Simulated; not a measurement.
EuCuSb:

```xyz
6
Lattice="4.4738 0.0000 0.0000 -2.2369 3.8745 0.0000 0.0000 0.0000 8.5702" Properties=species:S:1:pos:R:3 pbc="T T T"
Eu    0.0000    0.0000    4.2851
Eu    0.0000    0.0000    0.0000
Sb    2.2369    1.2915    6.4277
Sb    0.0000    2.5830    2.1426
Cu    2.2369    1.2915    2.1426
Cu    0.0000    2.5830    6.4277
```

The cell is a database's computed one.

* Program: an electronic-structure code
* Task: single point
* Functional: PBEsol
* Potentials or basis: built-in PAW
* Cutoff: 420 eV (not typed: the program's choice for these potentials)
* k mesh: 7 × 7 × 3
* Occupations: fermi-dirac, width 0.05 eV
* Spin: collinear spin, ferromagnetic start
* Starting moments: [7.0, 7.0, 0.0, 0.0, 0.6, 0.6] μB

On this cell: pressure -3.2 GPa; largest force under 0.003 eV/Å; net moment 14.04 μB per cell; site moments Eu +6.81; Sb -0.03; Cu -0.00 μB; band gap on the k mesh none (metal or under the smearing width).

The same run follows on a disturbed copy (atoms moved at random, drawn with an rms of 0.05 Å):

```
Eu Sb Cu
1.0
     4.47384    0.00000    0.00000
    -2.23692    3.87446    0.00000
     0.00000    0.00000    8.57021
Eu Sb Cu
2 2 2
Direct
  0.00362 0.99691 0.50016
  0.01474 0.00672 0.99343
  0.65475 0.32112 0.74849
  0.33773 0.67722 0.25213
  0.67076 0.33300 0.25435
  0.34613 0.68205 0.74909
```

**Question.** What does the disturbed cell give?

**Answer.** The energy (extrapolated to zero smearing) moves by +10.7 meV/atom; pressure -3.0 GPa; largest force 0.822 eV/Å; net moment 14.04 μB per cell; site moments Eu +6.80; Sb -0.03; Cu -0.00 μB; band gap on the k mesh none (metal or under the smearing width).

Forces in eV/Å, atoms in the order of the input:
```
Eu  -0.091  0.044 -0.078
Eu  -0.172 -0.072  0.269
Sb   0.333  0.751 -0.031
Sb   0.178 -0.300 -0.109
Cu  -0.090  0.220 -0.043
Cu  -0.157 -0.643 -0.008
```

Stress tensor (GPa, compression positive):
```
-3.60  0.00 -0.08
 0.00 -2.31 -0.01
-0.08 -0.01 -2.95
```

Caveats: spin-orbit coupling is left out, which moves the levels of the heavy elements; without U or exact exchange the f levels are misplaced, which can close gaps and shift moments and volumes; the PAW data sets come from PBE, with cores solved anew for the run's functional, which leaves a small shift of forces and pressure.

Of two timed runs behind this (PBEsol single point; inputs of 6 atoms), the shorter needed 26 s of wall time and the longer 4.9 min, on one thread of Intel Xeon at 2.3 GHz. Launch command: `dft run input.yaml --threads 1 --pin off --max-ram 3584MiB --backend cpu --events-out ev --progress --plain --runs-dir out`. The hosts were shared, and the program was a development build.
